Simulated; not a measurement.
# CaBr: a listed cell, distorted in several ways, part 2 of 2

How do energy, forces, pressure and gap of CaBr change under further strains and shifts, swapped elements, distortions that keep the symmetry, other functionals? Each case is one self-consistent run.

DFT PBE, scalar-relativistic, plane waves, PAW.

## Step 6: Functional and cell changed: PBEsol

Against the listed cell: strain xx, yy, zz, yz, xz, xy = -1.3, -1.3, -1.3, +0.0, +0.0, +0.0 %.

The input, input.yaml:

```yaml
crystal:
  lattice:
    - [4.0307682195, 0.0, 0.0]
    - [-2.0153841097, 3.4907476748, 0.0]
    - [0.0, 0.0, 9.5457113132]
  atoms:
    - { symbol: Ca, position: [0.33333333, 0.66666667, 0.340512] }
    - { symbol: Ca, position: [0.66666667, 0.33333333, 0.840512] }
    - { symbol: Br, position: [0.33333333, 0.66666667, 0.034488] }
    - { symbol: Br, position: [0.66666667, 0.33333333, 0.534488] }
basis:
  ecutwfc: 420
kpoints:
  mp_grid: { grid: [12, 12, 6] }
hamiltonian:
  xc: pbesol
scf:
  occupations: { method: gaussian, width: 0.1 }
output:
  forces: true
  stress: true
  eigenvalues: true
  populations: true
```

On the command line:

```console
dft run input.yaml --threads 1 --pin off --max-ram 1331MiB --backend cpu --events-out ev --progress --plain --runs-dir out
```

The program printed (excerpt; [...] marks lines left out):

```text
Warning: RAYON_NUM_THREADS=1 ignored (pool sized by the plan → 1); use --threads N
[...]
Pseudopotentials: kind: paw
Pseudopotential: Ca, paw, valence charge 10, recommended cutoff 420 eV (normal), Ca.paw
Pseudopotential: Br, paw, valence charge 7, recommended cutoff 420 eV (normal), Br.paw
Functional definition: PBEsol
[...]
Crystal: 4 atoms, lattice volume = 134.312 Å³
Basis set: ecut = 420 eV, 2611 PW (Γ), exchange–correlation on 54×54×128 points (8 copies of the dense FFT grid, shifted against one another)
Bands: 21, of which v1, the nominal top of the filled ones, is band 17 counted from 1 (16 counted from 0)
Symmetry: 12 space group operations
Space group: P63mc (ITA 186), of the structure as read, at distance tolerance 5.1e-5 Å
k-points: 76 of 864 (time reversal used)
[...]
SCF converged after 7 iterations
Free energy (F): -9065.324261 eV
[...]
E sigma→0 (E₀):  -9065.310958 eV
Entropy (-TS):   -0.026605 eV (-6.651 meV/atom)
Fermi energy:    6.091530 eV
[...]
--- Forces (eV/Å), atoms counted from 1 ---
  atom   1  Ca    -0.00000000     0.00000000    -0.14005763
  atom   2  Ca    -0.00000000    -0.00000000    -0.14005763
  atom   3  Br    -0.00000000    -0.00000000     0.13997281
  atom   4  Br     0.00000000    -0.00000000     0.13997281
[...]
--- Stress (GPa, compression-positive) ---
       -0.249904       0.000000      -0.000000
        0.000000      -0.249904      -0.000000
       -0.000000      -0.000000       0.592691
  P = ⅓ Tr σ = 0.0310 GPa (0.310 kbar)
--- Band table (eV; the first three rows and the last of 76) ---
[... band rows left out ...]
[...]
--- Löwdin populations: 4 sites ---
  site symbol       q [e]
     0     Ca      8.8465
     1     Ca      8.8465
     2     Br      7.6791
     3     Br      7.6791
  spilling = 0.027904 (of n_electrons = 34.000000)
```

Run time: 22 s. Hardware: 1 thread of an Arm CPU, shared host; peak memory 0.49 GiB.

By site:

```
atom  Löwdin electrons
 Ca1              8.85
 Ca2              8.85
 Br3              7.68
 Br4              7.68
```

The Löwdin counts miss 0.95 of the 34 electrons, which the atomic orbitals do not span, so they are no charges.

## Step 7: A change within a subgroup

What differs from the listed cell: strain xx, yy, zz, yz, xz, xy = -2.2, -2.5, -0.8, +0.0, +0.0, +0.3 %; atoms moved by 0.25 Å root mean square, at most 0.34 Å.

The input, input.yaml:

```yaml
crystal:
  lattice:
    - [3.9940108872, 0.0120073952, 0.0]
    - [-1.9866067342, 3.4441394933, 0.0]
    - [0.0, 0.0, 9.5917506329]
  atoms:
    - { symbol: Ca, position: [0.32432402, 0.6498947654, 0.3483255221] }
    - { symbol: Ca, position: [0.67567598, 0.3501052346, 0.8483255221] }
    - { symbol: Br, position: [0.4269979272, 0.7092645205, 0.0266744779] }
    - { symbol: Br, position: [0.5730020728, 0.2907354795, 0.5266744779] }
basis:
  ecutwfc: 420
kpoints:
  mp_grid: { grid: [10, 10, 4] }
hamiltonian:
  xc: pbe
scf:
  occupations: { method: gaussian, width: 0.1 }
output:
  forces: true
  stress: true
  eigenvalues: true
  populations: true
```

On the command line:

```console
dft run input.yaml --threads 1 --pin off --max-ram 1331MiB --backend cpu --events-out ev --progress --plain --runs-dir out
```

The program printed (excerpt; [...] marks lines left out):

```text
Warning: RAYON_NUM_THREADS=1 ignored (pool sized by the plan → 1); use --threads N
[...]
[... 4 set-up lines as earlier in the session ...]
[...]
Crystal: 4 atoms, lattice volume = 132.172 Å³
Basis set: ecut = 420 eV, 2613 PW (Γ), exchange–correlation on 54×54×144 points (8 copies of the dense FFT grid, shifted against one another)
Bands: 21, of which v1, the nominal top of the filled ones, is band 17 counted from 1 (16 counted from 0)
Symmetry: 2 space group operations
Space group: P21 (ITA 4), of the structure as read, at distance tolerance 5.1e-5 Å
k-points: 156 of 400 (time reversal used)
[...]
SCF converged after 7 iterations
Free energy (F): -9204.626558 eV
[...]
E sigma→0 (E₀):  -9204.610568 eV
Entropy (-TS):   -0.031982 eV (-7.995 meV/atom)
Fermi energy:    6.433032 eV
[...]
--- Forces (eV/Å), atoms counted from 1 ---
  atom   1  Ca    -0.37698923     0.01989790    -0.91111626
  atom   2  Ca     0.37698923    -0.01989790    -0.91111626
  atom   3  Br    -0.43226231    -0.01339753     0.91100403
  atom   4  Br     0.43226231     0.01339753     0.91100403
[...]
--- Stress (GPa, compression-positive) ---
        2.651965      -1.511740       0.000000
       -1.511740       3.381658       0.000000
        0.000000       0.000000       4.022579
  P = ⅓ Tr σ = 3.3521 GPa (33.521 kbar)
--- Band table (eV; the first three rows and the last of 156) ---
[... band rows left out ...]
[...]
--- Löwdin populations: 4 sites ---
  site symbol       q [e]
     0     Ca      8.8230
     1     Ca      8.8230
     2     Br      7.6744
     3     Br      7.6744
  spilling = 0.029564 (of n_electrons = 34.000000)
```

Wall time 47 s (1 thread of an Arm CPU, shared host); peak memory 0.63 GiB.

By site:

```
atom  Löwdin electrons
 Ca1              8.82
 Ca2              8.82
 Br3              7.67
 Br4              7.67
```

The Löwdin counts miss 1.01 of the 34 electrons, which the atomic orbitals do not span, so they are no charges.

## Step 8: A distortion that keeps the symmetry

Against the listed cell: strain xx, yy, zz, yz, xz, xy = +0.2, +0.2, +3.2, +0.0, +0.0, +0.0 %; atoms moved by 0.15 Å root mean square, at most 0.15 Å.

The input, input.yaml:

```yaml
crystal:
  lattice:
    - [4.0928472696, 0.0, 0.0]
    - [-2.0464236348, 3.5445097093, 0.0]
    - [0.0, 0.0, 9.9828914084]
  atoms:
    - { symbol: Ca, position: [0.33333333, 0.66666667, 0.3560204828] }
    - { symbol: Ca, position: [0.66666667, 0.33333333, 0.8560204828] }
    - { symbol: Br, position: [0.33333333, 0.66666667, 0.0189795172] }
    - { symbol: Br, position: [0.66666667, 0.33333333, 0.5189795172] }
basis:
  ecutwfc: 420
kpoints:
  mp_grid: { grid: [12, 12, 6] }
hamiltonian:
  xc: pbe
scf:
  occupations: { method: gaussian, width: 0.1 }
output:
  forces: true
  stress: true
  eigenvalues: true
```

On the command line:

```console
dft run input.yaml --threads 1 --pin off --max-ram 1331MiB --backend cpu --events-out ev --progress --plain --runs-dir out
```

The program printed (excerpt; [...] marks lines left out):

```text
Warning: RAYON_NUM_THREADS=1 ignored (pool sized by the plan → 1); use --threads N
[...]
[... 4 set-up lines as earlier in the session ...]
[...]
Crystal: 4 atoms, lattice volume = 144.823 Å³
Basis set: ecut = 420 eV, 2805 PW (Γ), exchange–correlation on 60×60×144 points (8 copies of the dense FFT grid, shifted against one another)
Bands: 21, of which v1, the nominal top of the filled ones, is band 17 counted from 1 (16 counted from 0)
[... 1 set-up line as earlier in the session ...]
Space group: P63mc (ITA 186), of the structure as read, at distance tolerance 5.3e-5 Å
k-points: 76 of 864 (time reversal used)
[...]
SCF iter   1: F=—  HF=-9204.730688 eV  |F-HF|=—  |Δ(HF+E_count)|=         —  Δρ=3.18e-3  dr2=3.55e-2  ethr=1.77e-3  ⟨swp⟩=9.6  Hψ=10143  notcnv=0
[...]
SCF iter   8: F=-9204.724899 eV  HF=-9204.724899 eV  |F-HF|=7.11e-10  |Δ(HF+E_count)|=   7.58e-8  Δρ=1.68e-6  dr2=8.09e-9  ethr=2.94e-10  ⟨swp⟩=7.3  Hψ=7482  notcnv=0
[...]
SCF converged after 8 iterations
Free energy (F): -9204.724899 eV
[...]
E sigma→0 (E₀):  -9204.707407 eV
Entropy (-TS):   -0.034986 eV (-8.746 meV/atom)
Fermi energy:    5.684912 eV
[...]
--- Forces (eV/Å), atoms counted from 1 ---
  atom   1  Ca     0.00000000    -0.00000000    -0.70835769
  atom   2  Ca     0.00000000     0.00000000    -0.70835769
  atom   3  Br     0.00000000     0.00000000     0.70834310
  atom   4  Br    -0.00000000    -0.00000000     0.70834310
[...]
--- Stress (GPa, compression-positive) ---
        1.442220       0.000000      -0.000000
        0.000000       1.442220       0.000000
       -0.000000      -0.000000       1.765177
  P = ⅓ Tr σ = 1.5499 GPa (15.499 kbar)
--- Band table (eV; the first three rows and the last of 76) ---
[... band rows left out ...]
[...]
```

Run time: 20 s. Hardware: 1 thread of an Arm CPU, shared host; peak memory 0.51 GiB.

## Step 9: A distortion that keeps the symmetry

The change: strain xx, yy, zz, yz, xz, xy = -3.9, -3.9, +5.1, +0.0, +0.0, +0.0 %; atoms moved by 0.10 Å root mean square, at most 0.10 Å.

The input, input.yaml:

```yaml
crystal:
  lattice:
    - [3.923681858, 0.0, 0.0]
    - [-1.961840929, 3.3980081654, 0.0]
    - [0.0, 0.0, 10.1625995095]
  atoms:
    - { symbol: Ca, position: [0.33333333, 0.66666667, 0.3508509886] }
    - { symbol: Ca, position: [0.66666667, 0.33333333, 0.8508509886] }
    - { symbol: Br, position: [0.33333333, 0.66666667, 0.0241490114] }
    - { symbol: Br, position: [0.66666667, 0.33333333, 0.5241490114] }
basis:
  ecutwfc: 420
kpoints:
  mp_grid: { grid: [12, 12, 6] }
hamiltonian:
  xc: pbe
scf:
  occupations: { method: gaussian, width: 0.1 }
output:
  forces: true
  stress: true
  eigenvalues: true
```

On the command line:

```console
dft run input.yaml --threads 1 --pin off --max-ram 1331MiB --backend cpu --events-out ev --progress --plain --runs-dir out
```

The program printed (excerpt; [...] marks lines left out):

```text
Warning: RAYON_NUM_THREADS=1 ignored (pool sized by the plan → 1); use --threads N
[...]
[... 4 set-up lines as earlier in the session ...]
[...]
Crystal: 4 atoms, lattice volume = 135.495 Å³
Basis set: ecut = 420 eV, 2721 PW (Γ), exchange–correlation on 54×54×144 points (8 copies of the dense FFT grid, shifted against one another)
Bands: 21, of which v1, the nominal top of the filled ones, is band 17 counted from 1 (16 counted from 0)
[... 2 set-up lines as earlier in the session ...]
k-points: 76 of 864 (time reversal used)
[...]
SCF iter   1: F=—  HF=-9204.754198 eV  |F-HF|=—  |Δ(HF+E_count)|=         —  Δρ=3.22e-3  dr2=3.12e-2  ethr=1.77e-3  ⟨swp⟩=9.3  Hψ=9964  notcnv=0
[...]
SCF iter   7: F=-9204.749571 eV  HF=-9204.749571 eV  |F-HF|=1.80e-8  |Δ(HF+E_count)|=   5.02e-7  Δρ=5.97e-6  dr2=9.68e-8  ethr=2.94e-10  ⟨swp⟩=7.9  Hψ=8541  notcnv=0
[...]
SCF converged after 7 iterations
Free energy (F): -9204.749571 eV
[...]
E sigma→0 (E₀):  -9204.734339 eV
Entropy (-TS):   -0.030462 eV (-7.616 meV/atom)
Fermi energy:    6.057148 eV
[...]
--- Forces (eV/Å), atoms counted from 1 ---
  atom   1  Ca    -0.00000000    -0.00000000    -0.66343303
  atom   2  Ca    -0.00000000     0.00000000    -0.66343303
  atom   3  Br     0.00000000     0.00000000     0.66320702
  atom   4  Br     0.00000000    -0.00000000     0.66320702
[...]
--- Stress (GPa, compression-positive) ---
        2.716275      -0.000000      -0.000000
        0.000000       2.716275      -0.000000
       -0.000000      -0.000000       1.932532
  P = ⅓ Tr σ = 2.4550 GPa (24.550 kbar)
--- Band table (eV; the first three rows and the last of 76) ---
[... band rows left out ...]
[...]
```

Wall time 18 s (1 thread of an Arm CPU, shared host); peak memory 0.49 GiB.

## Step 10: Results

The summary covers parts 1 to 2.

| step | case | energy (meV/atom) | pressure (GPa) | largest force (eV/Å) | gap on the mesh (eV) |
| --- | --- | --- | --- | --- | --- |
| 2 | a distortion that keeps the symmetry | +0.0 | -0.2 | 0.18 | 0.00 |
| 3 | a distortion that keeps the symmetry | +100.2 | 3.0 | 1.26 | 0.00 |
| 5 | substitution of an element, cell strained: Br → I | n/a | 5.6 | 1.34 | 0.00 |
| 6 | functional and cell changed: PBEsol | n/a | 0.0 | 0.14 | 0.00 |
| 7 | a change within a subgroup | +84.3* | 3.4 | 1.01 | 0.00 |
| 8 | a distortion that keeps the symmetry | +60.1 | 1.5 | 0.71 | 0.00 |
| 9 | a distortion that keeps the symmetry | +53.4 | 2.5 | 0.66 | 0.00 |

Energies are counted from step 2, with the smearing taken to zero; a star marks another k mesh, which can shift energies by itself, so starred rows don't rank against the others. Other atoms or functionals have another zero of energy (n/a). A gap of 0.00 means none on the mesh at this level.

In words: Among the distorted cells of the listed formula and level the largest force, 1.26 eV/Å, comes in step 3, shared by 4 atoms. The distorted cells of the listed formula and level show no gap on the mesh. The runs treat I without spin-orbit coupling. The final runs have no spin polarisation, so no magnetic state was tried and one may lie lower.
